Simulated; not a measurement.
**CH₃Br (triplet): trial inputs and their diagnosis at distance Br1–H2 along a hydrogen transfer = 1.421 Å**

3 inputs are run for CH₃Br (triplet) as typed; the log has to tell whether the result can be used and what must change.

Method: the settings change from run to run; program: unnamed code, Gaussian basis.

## Step 1: The geometry

The geometry derives from fragments relaxed apart (PBE0/def2-TZVP) and kept rigid, so it is no stationary point. A hydrogen atom is moved between rigid fragments. No spin-orbit coupling is included. 

5 atoms, charge 0, spin multiplicity 3.

Atoms are counted from 1 here; the program's logs count them from 0.

Bond lengths: Br1–H2 1.421 Å, C3–H4 1.079 Å, C3–H5 1.079 Å. Angles: H4–C3–H5 134.8°.

## Step 2: Try 1

Input file in.yaml:

```yaml
crystal:
  periodic: [false, false, false]
  atoms:
    - {symbol: Br, position_ang: [1.272840, 0.300000, 0.300000]}
    - {symbol: H, position_ang: [0.972840, 0.000000, 0.000000]}
    - {symbol: C, position_ang: [2.421240, 0.000000, 0.000000]}
    - {symbol: H, position_ang: [2.835708, 0.000000, 0.996161]}
    - {symbol: H, position_ang: [2.835708, 0.000000, -0.996161]}
basis:
  gaussian: {orbitals: STO-3G}
magnetization: {spin_polarized: true, initial_magnetization: 2}
correlation: {method: ccsdt, electrons: valence, diis_vectors: 2}
output: {forces: true}
```

On the command line:

```
$ dft run in.yaml --threads 1 --pin off --events-out ev --progress --plain --max-ram 2393MiB
```

The program printed, cut to the lines that bear on the results:

```text
Functional definition: HF
  name "HF"
  cite "Fock, Z. Phys. 61, 126 (1930) doi:10.1007/BF01340294"
  parent pbe
[...]
382 factors; integrals over basis functions are off by at most 3.7e-8 eV
[...]
mean field -70195.56298259 eV, -2579.6393593488 hartree, gradient 2.6e-6 eV, S^2 2.001610; 4 other end points of the search recorded, 0 dependent functions left out
determinant -70195.56298259 eV, -2579.6393593488 hartree, with singles and doubles -70197.27661438 eV, -2579.7023341555 hartree
determinant -70194.06594758 eV, -2579.5843443267 hartree, with singles and doubles -70195.72907828 eV, -2579.6454632526 hartree
10 core orbitals not correlated: weight in the atoms' cores, before any rotation towards them, 0.995 or more for the frozen orbitals, at most 0.005 for the correlated occupied ones
reference -70195.56298259 eV, -2579.6393593488 hartree; 13, 11 occupied and 3, 5 virtual orbitals, 382 factors
second order -1.24428438 eV of doubles, -0.00000000 eV of singles
cycle   1  -1.54431458 eV  change   -3.0e-1 eV  update   4.4e-2
[...]
cycle  31  -1.73822415 eV  change    3.4e-8 eV  update   3.6e-7
[...]
Total energy: -70197.30120674 eV, -2579.7032379081 hartree
Atom 0 at     1.272840     0.300000     0.300000 Å, force   148.539010   257.294310   259.617875 eV/Å
Atom 1 at     0.972840     0.000000     0.000000 Å, force  -239.413831  -235.333822  -238.405592 eV/Å
Atom 2 at     2.421240     0.000000     0.000000 Å, force    83.433588   -19.984413   -21.558574 eV/Å
Atom 3 at     2.835708     0.000000     0.996161 Å, force     5.097560    -0.638159     8.114584 eV/Å
Atom 4 at     2.835708     0.000000    -0.996161 Å, force     2.343672    -1.337915    -7.768293 eV/Å
Dipole moment:    -0.817699     0.008763    -0.027925 e Å
```

It took 2.9 s on 1 thread of AMD EPYC 9R45, shared host.

**Diagnosis.** The run converged, which proves nothing about the input. One atom lies on top of another. The shortest distance is 0.52 Å, against 1.08 Å in the geometry of step 1. Its energy belongs to another geometry. To mend it, restore its position.

## Step 3: Try 2

Input file in.yaml:

```yaml
crystal:
  periodic: [false, false, false]
  atoms:
    - {symbol: Br, position_ang: [-0.447760, 0.000000, 0.000000]}
    - {symbol: H, position_ang: [0.972840, 0.000000, 0.000000]}
    - {symbol: C, position_ang: [2.421240, 0.000000, 0.000000]}
    - {symbol: H, position_ang: [2.835708, 0.000000, 0.996161]}
    - {symbol: H, position_ang: [2.835708, 0.000000, -0.996161]}
basis:
  gaussian: {orbitals: cc-pVDZ}
magnetization: {spin_polarized: false, initial_magnetization: 2}
correlation: {method: fic_mrcisd_q, electrons: valence, active_space: {window: {electrons: 4, orbitals: 4}, states: [{multiplicity: 3, weights: [1, 1]}], root: 2}}
```

Launched as before.

The program printed:

```text
Error: the active space averages no state 2, counted from zero
```

Run time: 0.03 s. Hardware: 1 thread of AMD EPYC 9R45, shared host.

What is wrong: The run was refused. The root asked for lies beyond the states averaged. Fix: average more states or name a lower root.

## Step 4: Try 3

Input file in.yaml:

```yaml
crystal:
  periodic: [false, false, false]
  atoms:
    - {symbol: Br, position_ang: [-0.447760, 0.000000, 0.000000]}
    - {symbol: H, position_ang: [0.972840, 0.000000, 0.000000]}
    - {symbol: C, position_ang: [2.421240, 0.000000, 0.000000]}
    - {symbol: H, position_ang: [2.835708, 0.000000, 0.996161]}
    - {symbol: H, position_ang: [2.835708, 0.000000, -0.996161]}
basis:
  gaussian: {orbitals: cc-pVDZ}
magnetization: {spin_polarized: false, initial_magnetization: 2}
correlation: {method: sc_nevpt2, electrons: outside_noble_gas, active_space: {window: {electrons: 2, orbitals: 3}}}
accuracy: high
output: {forces: true}
```

The command is unchanged.

The program printed:

```text
Functional definition: HF
  name "HF"
  cite "Fock, Z. Phys. 61, 126 (1930) doi:10.1007/BF01340294"
  parent pbe
  exchange = exact_x
  correlation = 0
1136 factors; integrals over basis functions are off by at most 4.6e-9 eV
mean field evaluation 1: about -71071.6480 eV, gradient 1.2e1 eV
mean field evaluation 2: about -71071.6746 eV, gradient 1.2e1 eV
mean field evaluation 4: about -71072.5492 eV, gradient 1.5e0 eV
mean field evaluation 8: about -71072.5759 eV, gradient 1.9e-1 eV
mean field evaluation 16: about -71072.5764 eV, gradient 2.7e-8 eV
mean field evaluation 32: about -71069.1587 eV, gradient 2.8e0 eV
mean field evaluation 64: about -71069.2150 eV, gradient 1.0e-1 eV
mean field -71072.57642591 eV, -2611.8690089297 hartree, gradient 2.9e-8 eV, S^2 2.000000; 6 other end points of the search recorded, 0 dependent functions left out
reference -71072.57642591 eV, -2611.8690089297 hartree; 23, 21 occupied and 33, 35 virtual orbitals, 1136 factors
state -71072.57642591 eV, -2611.8690089297 hartree
state -71072.57642591 eV, -2611.8690089297 hartree; corrected -71079.11772421 eV, -2612.1093972084 hartree
WARN: 1 active orbitals are nearly empty or full. The corrections depend on them more than the energy does, and are more stable in an active space without them
the calculation of the forces begins
Error: an active orbital is full or empty, and SC-NEVPT2 has no forces then: leave it out of the active space
```

Wall time 5.5 s (1 thread of AMD EPYC 9R45, shared host).

Diagnosis: The run stopped with an error. It says: «an active orbital is full or empty, and SC-NEVPT2 has no forces then: leave it out of the active space». Cure: drop the forces, or choose an active space whose orbitals are all partly filled.

## Step 5: Summary

```
try                  level                ended                                                                                                   cause    time
  1    CCSDT on UHF/STO-3G            converged                                                                         one atom lies on top of another   2.9 s
  2  MRCISD+Q(4,4)/cc-pVDZ              refused                                                      the root asked for lies beyond the states averaged  0.03 s
  3    NEVPT2(2,3)/cc-pVDZ  stopped by an error  an active orbital is full or empty, and SC-NEVPT2 has no forces then: leave it out of the active space   5.5 s
```

1 converged, 1 refused, 1 stopped by an error. The input that converges on a wrong geometry or spin is the dangerous one: no error points at it, so geometry and ⟨S²⟩ have to be checked.
